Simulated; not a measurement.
# CoC2S2N2: a trial structure relaxed, part 3 of 4

Where does CoC2S2N2 go from the start given, structure reported for this formula (C2/m, No. 12)?

DFT PBE, scalar-relativistic, plane waves, PAW. The steps go on from the part before.

### Step 4. Full relaxation

The input, input.yaml:

```yaml
crystal:
  lattice:
    - [5.1397359844, -1.8305971925, 0.0]
    - [5.1397359844, 1.8305971925, 0.0]
    - [-1.775825763, 0.0, 6.2196964399]
  atoms:
    - { symbol: Co, position: [0.0, 0.0, 0.0], spin: 0.83 }
    - { symbol: C, position: [0.7667627776, 0.7667627776, 0.1926840315] }
    - { symbol: C, position: [0.2332372224, 0.2332372224, 0.8073159685] }
    - { symbol: S, position: [0.61538196, 0.61538196, 0.2354607276] }
    - { symbol: S, position: [0.38461804, 0.38461804, 0.7645392724] }
    - { symbol: "N", position: [0.8699272559, 0.8699272559, 0.1472946112] }
    - { symbol: "N", position: [0.1300727441, 0.1300727441, 0.8527053888] }
basis:
  ecutwfc: 420
kpoints:
  mp_grid: { grid: [12, 12, 6] }
hamiltonian:
  xc: pbe
scf:
  occupations: { method: gaussian, width: 0.1 }
output:
  forces: true
  stress: true
  eigenvalues: true
  populations: true
magnetization:
  spin_polarized: true
relax:
  adjacent_minimum: "off"
  f_tol: 0.01
  max_steps: 80
  cell: { stress_tol: 0.05 }
```

On the command line:

```console
dft run input.yaml --threads 1 --pin off --max-ram 2560MiB --backend cpu --events-out ev --progress --plain --runs-dir out
```

Output:

```text
Warning: RAYON_NUM_THREADS=1 ignored (pool sized by the plan → 1); use --threads N
Engine: dft, x86_64-unknown-linux-gnu
Pseudopotentials: kind: paw
Pseudopotential: Co, paw, valence charge 17, recommended cutoff 420 eV (normal), Co.paw
Pseudopotential: C, paw, valence charge 4, recommended cutoff 420 eV (normal), C.paw
Pseudopotential: S, paw, valence charge 6, recommended cutoff 420 eV (normal), S.paw
Pseudopotential: N, paw, valence charge 5, recommended cutoff 420 eV (normal), N.paw
Functional definition: PBE
  parameter kappa = 0.804
  parameter beta = 0.06672455060314922
  exchange = pbe_x(kappa = kappa, mu = beta*pi^2/3)
  correlation = pbe_c(beta = beta)
Crystal: 7 atoms, lattice volume = 117.040 Å³
Basis set: ecut = 420 eV, 2285 PW (Γ), exchange–correlation on 80×80×90 points (8 copies of the dense FFT grid, shifted against one another)
Bands: 31, of which v1, the nominal top of the filled ones, is band 24 counted from 1 (23 counted from 0)
Symmetry: 4 space group operations
Space group: C2/m (ITA 12), of the structure as read, at distance tolerance 4.9e-5 Å
Magnetic group: BNS 12.58 (UNI 65), of the structure as read, at distance tolerance 4.9e-5 Å
k-points: 242 of 864
Non-local potential: Co, projectors of the file, l = 0: 3, l = 1: 2, l = 2: 3, l = 3: 1
Non-local potential: C, projectors of the file, l = 0: 2, l = 1: 2, l = 2: 1
Non-local potential: S, projectors of the file, l = 0: 2, l = 1: 2, l = 2: 2
Non-local potential: N, projectors of the file, l = 0: 2, l = 1: 2, l = 2: 1
PAW form: soft (Blöchl's): semilocal exchange-correlation on the pseudo side does not see the compensation charge
PAW one-centre angular grid: Co, 590 points (default); XC on 64 Gauss nodes
PAW one-centre angular grid: C, 110 points (default); XC on 64 Gauss nodes
PAW one-centre angular grid: S, 110 points (default); XC on 64 Gauss nodes
PAW one-centre angular grid: N, 110 points (default); XC on 64 Gauss nodes
Initial density: superposition of atomic densities (chi_scale 0.1, normalization cell, long waves kept (reshape's long-wave potential 0.18 eV rms))
Starting moments: Σ|m| = 0.83 μB on 1 of 7 sites
Initial wavefunctions: pseudopotential atomic-orbital guess
Functional: x = pbe(κ = 0.804, μ = 0.2195149727645171), c = pbe(β = 0.06672455060314922)
SCF iter   1: F=—  HF=-8198.999707 eV  |F-HF|=—  |Δ(HF+E_count)|=         —  Δρ=7.81e-2 (↑7.81e-2 ↓7.44e-2)  dr2=2.75e1  dr2_m=7.12e-2  M=0.998 μB ∫|m|=1.016 μB  β_m=0.30  ethr=3.10e-3  ⟨swp⟩=5.7  Hψ=68930  notcnv=0  defer=367
Mixer restart at iter 1: flushing history
preconditioner: auto → Kerker (q_TF=auto, 2.343 Å⁻¹)  [metal: Δε(μ)=0.002 eV  Ē_g=10.701 eV  σ=0.100 eV  W_gap=0.01  n_scr=24 (ndim 8)  ℏωp=21.4 eV  f_vac=0.117  D(μ)=2.26/eV (n_scr^D=12)]
spin=Collinear: Kerker preconditioning applied to the charge; magnetization (m = ρ↑ − ρ↓) channel mixes plain (no charge-response kernel on spin).
SCF iter   2: F=—  HF=-8199.832875 eV  |F-HF|=—  |Δ(HF+E_count)|=   8.33e-1  Δρ=3.41e-2 (↑3.41e-2 ↓3.32e-2)  dr2=6.25e0  dr2_m=9.78e-2  M=1.000 μB ∫|m|=1.036 μB  β_m=0.37  ethr=3.10e-3  ⟨swp⟩=3.2  Hψ=35378  notcnv=0  defer=997
SCF iter   3: F=—  HF=-8199.285260 eV  |F-HF|=—  |Δ(HF+E_count)|=   5.48e-1  Δρ=2.03e-2 (↑2.03e-2 ↓1.99e-2)  dr2=3.06e0  dr2_m=3.49e-2  M=1.000 μB ∫|m|=1.059 μB  β_m=0.50  ethr=3.10e-3  ⟨swp⟩=3.1  Hψ=30967  notcnv=0  defer=1014
SCF iter   4: F=—  HF=-8198.610987 eV  |F-HF|=—  |Δ(HF+E_count)|=   6.74e-1  Δρ=1.10e-2 (↑1.10e-2 ↓1.10e-2)  dr2=5.55e-1  dr2_m=8.07e-4  M=1.000 μB ∫|m|=1.097 μB  β_m=0.66  ethr=3.10e-3  ⟨swp⟩=3.0  Hψ=29590  notcnv=0  defer=1013
SCF iter   5: F=—  HF=-8198.635201 eV  |F-HF|=—  |Δ(HF+E_count)|=   2.42e-2  Δρ=7.62e-3 (↑6.36e-3 ↓7.62e-3)  dr2=2.25e-1  dr2_m=1.08e-3  M=1.000 μB ∫|m|=1.109 μB  β_m=0.81  ethr=1.18e-3  ⟨swp⟩=2.1  Hψ=23229  notcnv=0  defer=1022
SCF iter   6: F=—  HF=-8198.660829 eV  |F-HF|=—  |Δ(HF+E_count)|=         —  Δρ=2.17e-3 (↑1.99e-3 ↓2.17e-3)  dr2=3.10e-2  dr2_m=1.47e-3  M=1.000 μB ∫|m|=1.117 μB  β_m=0.81  ethr=4.79e-4  ⟨swp⟩=2.0  Hψ=28880  notcnv=0  defer=1022
Mixer restart at iter 6: flushing history
SCF iter   7: F=—  HF=-8198.666554 eV  |F-HF|=—  |Δ(HF+E_count)|=   5.72e-3  Δρ=2.80e-3 (↑2.80e-3 ↓2.34e-3)  dr2=3.26e-2  dr2_m=7.38e-5  M=1.000 μB ∫|m|=1.116 μB  β_m=0.88  ethr=6.60e-5  ⟨swp⟩=3.0  Hψ=30402  notcnv=0  defer=1011
SCF iter   8: F=—  HF=-8198.670650 eV  |F-HF|=—  |Δ(HF+E_count)|=   4.10e-3  Δρ=2.54e-3 (↑2.46e-3 ↓2.54e-3)  dr2=2.21e-2  dr2_m=1.61e-5  M=1.000 μB ∫|m|=1.117 μB  β_m=0.71  ethr=6.60e-5  ⟨swp⟩=2.0  Hψ=28861  notcnv=0  defer=1013
SCF iter   9: F=—  HF=-8198.669281 eV  |F-HF|=—  |Δ(HF+E_count)|=   1.37e-3  Δρ=7.90e-4 (↑6.98e-4 ↓7.90e-4)  dr2=6.83e-3  dr2_m=1.07e-5  M=1.000 μB ∫|m|=1.116 μB  β_m=0.70  ethr=4.71e-5  ⟨swp⟩=2.0  Hψ=29984  notcnv=0  defer=1016
SCF iter  10: F=—  HF=-8198.669382 eV  |F-HF|=—  |Δ(HF+E_count)|=   1.01e-4  Δρ=8.03e-4 (↑8.03e-4 ↓7.38e-4)  dr2=2.48e-3  dr2_m=1.86e-6  M=1.000 μB ∫|m|=1.116 μB  β_m=0.82  ethr=1.45e-5  ⟨swp⟩=2.8  Hψ=23827  notcnv=0  defer=1017
SCF iter  11: F=—  HF=-8198.669952 eV  |F-HF|=—  |Δ(HF+E_count)|=   5.70e-4  Δρ=7.72e-4 (↑7.56e-4 ↓7.72e-4)  dr2=1.98e-3  dr2_m=8.23e-7  M=1.000 μB ∫|m|=1.116 μB  β_m=0.89  ethr=5.29e-6  ⟨swp⟩=1.3  Hψ=17308  notcnv=0  defer=1019
SCF iter  12: F=—  HF=-8198.669791 eV  |F-HF|=—  |Δ(HF+E_count)|=   1.61e-4  Δρ=5.78e-5 (↑5.78e-5 ↓5.49e-5)  dr2=4.46e-5  dr2_m=3.35e-7  M=1.000 μB ∫|m|=1.116 μB  β_m=0.95  ethr=4.22e-6  ⟨swp⟩=2.6  Hψ=22918  notcnv=0  defer=1019
SCF iter  13: F=—  HF=-8198.669710 eV  |F-HF|=—  |Δ(HF+E_count)|=   8.16e-5  Δρ=3.08e-5 (↑3.08e-5 ↓2.97e-5)  dr2=1.41e-5  dr2_m=9.41e-9  M=1.000 μB ∫|m|=1.116 μB  β_m=0.97  ethr=9.50e-8  ⟨swp⟩=2.4  Hψ=24292  notcnv=0  defer=1019
SCF iter  14: F=—  HF=-8198.669715 eV  |F-HF|=—  |Δ(HF+E_count)|=   5.25e-6  Δρ=4.68e-5 (↑3.58e-5 ↓4.68e-5)  dr2=6.39e-6  dr2_m=5.67e-8  M=1.000 μB ∫|m|=1.116 μB  β_m=0.99  ethr=3.00e-8  ⟨swp⟩=2.0  Hψ=21360  notcnv=0  defer=1019
SCF iter  15: F=—  HF=-8198.669715 eV  |F-HF|=—  |Δ(HF+E_count)|=   2.18e-7  Δρ=1.24e-5 (↑9.53e-6 ↓1.24e-5)  dr2=5.40e-7  dr2_m=2.86e-9  M=1.000 μB ∫|m|=1.116 μB  β_m=0.99  ethr=1.36e-8  ⟨swp⟩=2.0  Hψ=16371  notcnv=0  defer=1019
SCF iter  16: F=—  HF=-8198.669715 eV  |F-HF|=—  |Δ(HF+E_count)|=   5.70e-8  Δρ=4.46e-6 (↑3.86e-6 ↓4.46e-6)  dr2=7.37e-8  dr2_m=2.74e-10  M=1.000 μB ∫|m|=1.116 μB  β_m=1.00  ethr=1.15e-9  ⟨swp⟩=2.1  Hψ=22801  notcnv=0  defer=1019
SCF iter  17: F=-8198.669715 eV  HF=-8198.669715 eV  |F-HF|=6.38e-10  |Δ(HF+E_count)|=   1.81e-8  Δρ=9.93e-7 (↑9.24e-7 ↓9.93e-7)  dr2=6.93e-9  dr2_m=1.29e-11  M=1.000 μB ∫|m|=1.116 μB  ethr=1.57e-10  ⟨swp⟩=9.4  Hψ=68075  notcnv=0
SCF 1 converged in 17 iterations: F = -8198.669715 eV  dr2 = 6.93e-9
relax step   1: F+E_penalty+E_count = -8198.66971525 eV  Δ(F+E_penalty+E_count) = +0.000e0 eV  max|allowed force component| = 1.051e-2 eV/Å  Δτ_max = 0.0000 Å  P = +0.033 GPa  Ω = 117.040 Å³  (17 SCF iters, dr2 threshold 1.00e-7 eV, accepted)
[... from here on, the SCF cycles and remarks between the steps are left out ...]
relax step   2: F+E_penalty+E_count = -8198.66959810 eV  Δ(F+E_penalty+E_count) = +1.172e-4 eV  max|allowed force component| = 8.152e-3 eV/Å  Δτ_max = 0.0102 Å  P = +0.035 GPa  Ω = 117.844 Å³  energy of the carried Pulay correction = -1.404e-3 eV  (9 SCF iters, dr2 threshold 1.55e-7 eV, accepted)
relax step   3: F+E_penalty+E_count = -8198.66800183 eV  Δ(F+E_penalty+E_count) = +1.596e-3 eV  max|allowed force component| = 5.929e-3 eV/Å  Δτ_max = 0.0192 Å  P = +0.010 GPa  Ω = 119.297 Å³  energy of the carried Pulay correction = -3.912e-3 eV  (10 SCF iters, dr2 threshold 6.28e-8 eV, accepted)
relax step   4: F+E_penalty+E_count = -8198.67308766 eV  Δ(F+E_penalty+E_count) = -5.086e-3 eV  max|allowed force component| = 5.539e-3 eV/Å  Δτ_max = 0.0000 Å  P = +0.072 GPa  Ω = 119.297 Å³  stress off target by 1.61e-1 GPa  SCF on the basis re-selected at this cell (its energy is not comparable with the rows above)  (12 SCF iters)
relax step   5: F+E_penalty+E_count = -8198.67153504 eV  Δ(F+E_penalty+E_count) = +1.553e-3 eV  max|allowed force component| = 6.418e-3 eV/Å  Δτ_max = 0.0155 Å  P = +0.041 GPa  Ω = 120.565 Å³  energy of the carried Pulay correction = -2.277e-3 eV  (10 SCF iters, dr2 threshold 6.49e-8 eV, accepted)
relax step   6: F+E_penalty+E_count = -8198.67097044 eV  Δ(F+E_penalty+E_count) = +5.646e-4 eV  max|allowed force component| = 2.852e-3 eV/Å  Δτ_max = 0.0043 Å  P = +0.009 GPa  Ω = 120.912 Å³  energy of the carried Pulay correction = -2.879e-3 eV  (10 SCF iters, dr2 threshold 8.05e-9 eV, accepted)
relax step   7: F+E_penalty+E_count = -8198.67424313 eV  Δ(F+E_penalty+E_count) = -3.273e-3 eV  max|allowed force component| = 3.013e-3 eV/Å  Δτ_max = 0.0000 Å  P = +0.049 GPa  Ω = 120.912 Å³  stress off target by 9.35e-2 GPa  SCF on the basis re-selected at this cell (its energy is not comparable with the rows above)  (11 SCF iters)
relax step   8: F+E_penalty+E_count = -8198.67286802 eV  Δ(F+E_penalty+E_count) = +1.375e-3 eV  max|allowed force component| = 3.051e-3 eV/Å  Δτ_max = 0.0105 Å  P = +0.015 GPa  Ω = 121.834 Å³  energy of the carried Pulay correction = -1.658e-3 eV  (9 SCF iters, dr2 threshold 2.18e-8 eV, accepted)
relax step   9: F+E_penalty+E_count = -8198.67230954 eV  Δ(F+E_penalty+E_count) = +5.585e-4 eV  max|allowed force component| = 1.865e-3 eV/Å  Δτ_max = 0.0042 Å  P = +0.002 GPa  Ω = 122.154 Å³  energy of the carried Pulay correction = -2.235e-3 eV  (11 SCF iters, accepted)
relax step  10: F+E_penalty+E_count = -8198.67468636 eV  Δ(F+E_penalty+E_count) = -2.377e-3 eV  max|allowed force component| = 1.840e-3 eV/Å  Δτ_max = 0.0000 Å  P = +0.016 GPa  Ω = 122.154 Å³  stress off target by 4.66e-2 GPa  SCF on the basis re-selected at this cell (its energy is not comparable with the rows above)  (11 SCF iters)
basis re-selected at this cell: Δ(F+E_penalty+E_count) = -2.377e-3 eV, ΔP = +0.014 GPa vs the last step (what re-selecting the basis moved, of the pressure what is left beyond the Pulay correction that the steps carried, after the strain that the cell walked since its last selection, with what the two solves' SCF thresholds leave and, on support functions, any second-order correction that the steps lacked; it is no measure of the basis error at this ecutwfc). The dense FFT grid was sized anew with the basis: this SCF ran on 40×40×48 points, the steps before it on 40×40×45, so part of this shift can come from that change (see relax.cell in the input reference). This SCF's stress stands 4.66e-2 GPa from its target on what of the cell is left free (relax.cell.stress_tol is 5.00e-2 GPa) and its largest allowed force component is 1.84e-3 eV/Å (relax.f_tol is 1.00e-2 eV/Å): within both
SCF converged after 11 iterations
Magnetization: 1.0000 μB (24.0000 up, 23.0000 down)
Absolute magnetization: 1.1154 μB (∫|ρ↑−ρ↓|, with the PAW one-centre terms)
Spin contamination: 0.0145 ħ² per cell (⟨S²⟩ above its minimum at these occupations)
Per-site moments (μB) at R_I (Å): [(0.7529746740450212, 0.7597785513742408), (-0.005294298823863491, 0.48487795889046137), (-0.005294298823863438, 0.48487795889046054), (0.02421144267307304, 0.6820059928742496), (0.024211442673073135, 0.6820059928742505), (0.014203390084860846, 0.48487795889046137), (0.014203390084860814, 0.48487795889046054)]
Free energy (F): -8198.674686 eV
Harris-Foulkes:  -8198.674686 eV  (|F-HF|=2.91e-11)
Internal energy: -8198.671981 eV  (E = F + TS)
E sigma→0 (E₀):  -8198.673334 eV
Entropy (-TS):   -0.002705 eV (-0.386 meV/atom)
Fermi energy:    4.330596 eV
--- Per-component energies (eV) ---
  E_band       = -617.037836
  E_kinetic    = 1097.500557
  E_local      = -7377.648610  (includes V_loc(G=0)·N_el)
  E_nonlocal   = 664.330805
  E_hartree    = 3095.063129
  E_xc         = -561.430910
  E_vxc        = -640.685953  (∫ρ·V_xc dr)
  E_paw        = -3169.880007  (= ΣΔE_a)
  E_vpaw       = -550.661397  (= ΣTr[D̂ρ^β])
  E_aug_tail   = 0.000296  (compensation charges beyond the density's cutoff)
  E_ewald      = -1946.607242
  E_smearing   = -0.002705  (= −TS)
  E_closure    = -0.000000  (closes the sum)
  Σ components = -8198.674686   (vs F -8198.674686, Δ=0.00e0)
--- Forces (eV/Å), atoms counted from 1 ---
  atom   1  Co     0.00000000     0.00000000     0.00000000
  atom   2  C      0.00094516     0.00000000    -0.00008502
  atom   3  C     -0.00094516     0.00000000     0.00008502
  atom   4  S     -0.00183986     0.00000000     0.00161431
  atom   5  S      0.00183986     0.00000000    -0.00161431
  atom   6  N      0.00123883     0.00000000     0.00055242
  atom   7  N     -0.00123883     0.00000000    -0.00055242
  max |Σ_I F_I| component: 2.17e-19 eV/Å
--- Stress (GPa, compression-positive) ---
        0.001315       0.000000      -0.008243
        0.000000       0.002589       0.000000
       -0.008243       0.000000       0.045125
  P = ⅓ Tr σ = 0.0163 GPa (0.163 kbar)
--- Band table (eV; the first three rows and the last of 484) ---
  k-point 0 ↑: bands = ["-91.3401", "-54.9146", "-54.5067", "-54.4601", "-15.0617", "-14.4979", "-10.9217", "-10.9212", "-5.5024", "-4.4495", "-2.9452", "-2.1555", "-1.4878", "-1.4835", "-0.4229", "-0.3061", "0.5308", "0.7863", "1.4362", "1.7911", "2.5807", "2.5901", "2.8734", "4.3031", "4.9615", "7.2973", "7.3430", "7.8524", "8.5536", "8.6259", "9.2026"]
[... 3 lines left out ...]
--- Relaxed structure (7 steps of the walk, 7 accepted, 3 SCFs on fresh bases) ---
  F+E_penalty+E_count = -8198.67468636 eV   max|allowed force component| = 1.840e-3 eV/Å   (the final SCF, on the basis selected at the relaxed cell)
  cell:  # Å, volume = 122.1537 Å³
    - [5.135838217364904, -1.8275805797914177, -0.036034405933758416]
    - [5.135838217364904, 1.8275805797914177, -0.036034405933758416]
    - [-1.8180849980736027, 1.9509201796004453e-18, 6.519873309393158]
  atoms:
    - { symbol: Co, position: [-2.5186647619278115e-20, -2.5186647619278115e-20, 1.9922004379143208e-20] }
    - { symbol: C, position: [0.7670398401129038, 0.7670398401129038, 0.18473650216392465] }
    - { symbol: C, position: [0.232960159887096, 0.232960159887096, 0.8152634978360753] }
    - { symbol: S, position: [0.6156412639034095, 0.6156412639034095, 0.22577439670929508] }
    - { symbol: S, position: [0.38435873609659055, 0.38435873609659055, 0.774225603290705] }
    - { symbol: N, position: [0.8701893107999026, 0.8701893107999026, 0.14116338165123715] }
    - { symbol: N, position: [0.12981068920009736, 0.12981068920009736, 0.8588366183487628] }
--- Löwdin populations: 7 sites ---
  site symbol       q [e]    m [muB]
     0     Co     16.2735     0.7992
     1      C      3.9616    -0.0137
     2      C      3.9616    -0.0137
     3      S      5.9290     0.0740
     4      S      5.9290     0.0740
     5      N      5.2545     0.0394
     6      N      5.2545     0.0394
  spilling = 0.009284 (of n_electrons = 47.000000)
```

Wall time 15 min (1 thread of Intel Xeon Platinum 8488C (Sapphire Rapids), shared host); peak memory 1.4 GiB.

The steps of the relaxation:

```csv
step,energy from step 1 (eV/cell),largest force component (eV/Å),pressure (GPa),volume (Å³)
1,0.0000,0.0105,0.03,117.04
2,0.0001,0.0082,0.04,117.84
3,0.0017,0.0059,0.01,119.30
4,-0.0034,0.0055,0.07,119.30
5,-0.0018,0.0064,0.04,120.57
6,-0.0013,0.0029,0.01,120.91
7,-0.0045,0.0030,0.05,120.91
8,-0.0032,0.0031,0.01,121.83
9,-0.0026,0.0019,0.00,122.15
10,-0.0050,0.0018,0.02,122.15
```

Step 1 is the start. Steps 4, 7, 10 each repeat the geometry before them on a plane-wave basis chosen anew, so the energy can jump there without any move. The walk judges its steps with a correction for the finite basis (Pulay term) that this column leaves out, so accepted steps can climb here and lower ones be refused.

Lengths and angles in the start's conventional setting:

|  | before | after | change |
| --- | --- | --- | --- |
| a (Å) | 10.279 | 10.272 | -0.1 % |
| b (Å) | 3.661 | 3.655 | -0.2 % |
| c (Å) | 6.468 | 6.769 | +4.6 % |
| β (°) | 105.93 | 105.98 | 0.0 % |
| volume (Å³/atom) | 16.72 | 17.45 | +4.4 % |
| shortest distance (Å) | 1.175 | 1.175 | 0.0 % |
| space group (0.01 Å) | C2/m | C2/m | same |

The run keeps the 4 symmetry operations of the start, so it could not have lowered the symmetry.

By site:

```csv
atom,moment in the atom's sphere (μB),Löwdin electrons
Co1,0.75,16.27
C2,-0.01,3.96
C3,-0.01,3.96
S4,0.02,5.93
S5,0.02,5.93
N6,0.01,5.25
N7,0.01,5.25
```

The Löwdin counts miss 0.44 of the 47 electrons, which the atomic orbitals do not span, so they are no charges.

[end of part 3 of 4]
